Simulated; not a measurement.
The system is CoIr.

```
Ir Co
1.0
     1.32421    0.76453    4.16478
    -1.32421    0.76453    4.16478
     0.00000   -1.52907    4.16478
Ir Co
1 1
Cartesian
  0.0000 0.0000 6.2472
  0.0000 0.0000 0.0000
```

The cell comes from a database or a generator and needn't be the stable form of this composition.

Below is the output of the program for this cell. Logs are shortened: lines on timing, memory, paths and dates and some standing lists are left out, and cuts for length are marked.

```text
Warning: output.stress: scf.convergence.dr2_threshold = 1e-7 eV (the SCF's general default) is looser than the 2e-10 eV advised for a printed stress (1e-10 eV for each atom of the cell: 2). What an SCF threshold leaves in a stress goes as its square root, and in the free energy as the threshold itself, and one threshold admits the most on a small cell: of the crystals measured, under no hybrid functional and no lock of the moments, on runs that ended without the residual-converged pass, on stresses that held no estimate of that error, the worst erred by over 100 MPa in a component at 1e-7 eV an atom and by under 5 at 1e-10. Set scf.convergence.dr2_threshold to 2e-10 eV or tighter. The threshold is an SCF's pass mark: one that does not reach it within its budget of iterations ends unconverged, or closes short of it on a stop that the run arms, and scf.convergence.dr2_threshold's page says what that costs each kind of run
Warning: output.stress: scf.exx.energy_threshold = 1e-6 eV is looser than the 2e-8 eV advised for a stress under a hybrid functional (1e-8 eV for each atom of the cell: 2). Every SCF of the exchange loop can meet its threshold on dr2 while the loop round them stops early: no threshold on dr2 bounds what that leaves in the stress. Set scf.exx.energy_threshold to 2e-8 eV or tighter. The threshold is the loop's pass mark: a loop that does not reach it within its budget of cycles ends unconverged, and scf.exx.energy_threshold's page has the law
basis.fft_grid_basis auto: the FFT boxes are laid along the combinations [[1, 0, -1], [0, 1, -1], [0, 0, 1]] of the cell's own vectors, 2.648, 2.648 and 4.437 Å long. The dense box has 18×18×30 points. Along the cell's own vectors, as sized, it would have 30×30×30, 2.78 times as many. Of the 12 symmetry operations that the crystal satisfies within crystal.symmetry.tolerance (time reversal apart; of a slab, those that keep its plane) the dense box along the cell's own vectors carries 12, and the one as laid loses 8 of those. basis.fft_grid_basis: typed keeps the cell's own vectors: state it where this run's energies or levels are differenced outside the engine with another run's, or held beside a run that keeps those vectors.
GPUs: using 1 of 1 available (devices: 1).
Engine: dft, x86_64-unknown-linux-gnu
Pseudopotentials: kind: paw
Pseudopotential: Ir, paw, valence charge 17, recommended cutoff 420 eV (normal), Ir.paw
Pseudopotential: Co, paw, valence charge 17, recommended cutoff 420 eV (normal), Co.paw
Functional definition: unnamed
  parameter a_1 = 0.25
  exchange = (1 - a_1)*pbe_x(mu = 0.12345679012345678) + a_1*exact_x
  correlation = pbe_c(beta = 0.046)
device memory: the entry about to start is reckoned to put 0.9 GiB on a device that reports 55.0 GiB free (of which the cap on the GPU budget leaves the run 18.0 GiB)
GPU FFT provider: cuFFT
GPU libraries: cuBLAS 13.8.2, cuFFT 12.4.0, cuSOLVER 12.3.4
Crystal: 2 atoms, lattice volume = 25.299 Å³
Basis set: ecut = 420 eV, 511 PW (Γ), FFT grids on a1−a3, a2−a3, a3, exchange–correlation on 36×36×60 points (8 copies of the dense FFT grid, shifted against one another)
Bands: 23, of which v1, the nominal top of the filled ones, is band 17 counted from 1 (16 counted from 0)
Symmetry: 12 space group operations
[... 380 lines left out ...]
  E_kinetic    = 1075.363955
  E_local      = -3990.791211  (includes V_loc(G=0)·N_el)
  E_nonlocal   = 540.582692
  E_hartree    = 1642.271511
  E_xc         = -326.877502
  E_vxc        = -387.809013  (∫ρ·V_xc dr)
  E_exx        = -156.141844  (= α·E_x^exact, valence–valence)
  E_paw        = -10560.922166  (= ΣΔE_a)
  E_vpaw       = -639.637091  (= ΣTr[D̂ρ^β])
  E_aug_tail   = 0.000121  (compensation charges beyond the density's cutoff)
  E_ewald      = -5157.655951
  E_core_change = -2.087386  (= ΣΔE_core)
  E_smearing   = -0.001343  (= −TS)
  E_closure    = 0.000001  (closes the sum)
  Σ components = -16936.259123   (vs F -16936.259123, Δ=0.00e0)
--- Forces (eV/Å), atoms counted from 1 ---
  atom   1  Ir     0.00000000     0.00000000     0.00000000
  atom   2  Co     0.00000000     0.00000000     0.00000000
  max |Σ_I F_I| component: 1.68e-29 eV/Å
--- Stress (GPa, compression-positive) ---
        0.952079       0.000000       0.000000
        0.000000       0.952079      -0.000000
        0.000000      -0.000000       8.898661
  P = ⅓ Tr σ = 3.6009 GPa (36.009 kbar)
--- Band table (eV; the first three rows and the last of 64) ---
  k-point 0 ↑: bands = ["-81.1834", "-75.3696", "-43.3203", "-42.8455", "-42.8455", "-30.7647", "-30.5730", "-30.5730", "10.1721", "13.4172", "16.2121", "16.2121", "16.3739", "16.6138", "16.6138", "18.5358", "18.5358", "21.2848", "21.2848", "22.0883", "30.6260", "37.9227", "41.6087"]
  k-point 1 ↑: bands = ["-81.1792", "-75.3509", "-43.3156", "-42.8784", "-42.8540", "-30.8105", "-30.7400", "-30.6293", "11.3916", "14.1418", "15.9347", "16.0621", "16.4669", "16.6985", "17.0701", "17.8816", "18.3861", "19.4147", "20.8414", "25.9571", "30.9171", "38.5001", "40.4638"]
  k-point 2 ↑: bands = ["-81.1706", "-75.3132", "-43.3057", "-42.9440", "-42.8709", "-31.2747", "-30.7411", "-30.6866", "13.4021", "15.0543", "15.3490", "15.5965", "16.2051", "16.8920", "17.1001", "17.6871", "19.6830", "19.8920", "22.6052", "28.5287", "31.7431", "33.7019", "38.0197"]
  k-point 31 ↓: bands = ["-77.6502", "-75.0904", "-39.3026", "-39.1321", "-39.1321", "-30.2814", "-30.2814", "-30.2275", "11.4826", "14.1759", "17.4477", "17.8016", "17.8016", "19.9959", "19.9959", "21.3558", "21.3558", "22.5406", "23.2348", "23.2348", "37.3492", "38.7948", "40.8758"]
```

Task: What input gives this log?

Result: Single point with PBEsol0, collinear spin, ferromagnetic start. The files as run (others can give the same):

input
```
crystal:
  lattice:
    - [1.3242119532, 0.7645341276, 4.1647751762]
    - [-1.3242119532, 0.7645341276, 4.1647751762]
    - [0.0, -1.5290682553, 4.1647751762]
  atoms:
    - { symbol: Ir, position: [0.5, 0.5, 0.5], spin: 0.6 }
    - { symbol: Co, position: [0.0, 0.0, 0.0], spin: 2.0 }
hamiltonian:
  xc: { exchange: pbesol, correlation: pbesol, exx: { coeff: 0.25 } }
  pseudopotentials: { kind: paw }
magnetization:
  spin_polarized: true
kpoints:
  mp_grid: { grid: [6, 6, 6] }
scf:
  occupations: { method: fermi_dirac, width: 0.05 }
output:
  forces: true
  stress: true
  eigenvalues: true
```

Caveat: the k mesh is coarse (spacing up to 0.46 Å⁻¹), so the values aren't converged, least of all with exact exchange; the magnetic or orbital state may not be the lowest; the PAW data sets come from PBE, with cores solved anew for the run's functional, which leaves a small shift of forces and pressure; the thresholds are loose for stress.

Timing: the PBEsol0 single point behind this (2 atoms in its input) took 3 min on one NVIDIA H100 GPU, with 2 threads of AMD EPYC 7R13 (Zen 3). The host was shared, and the program was a development build.
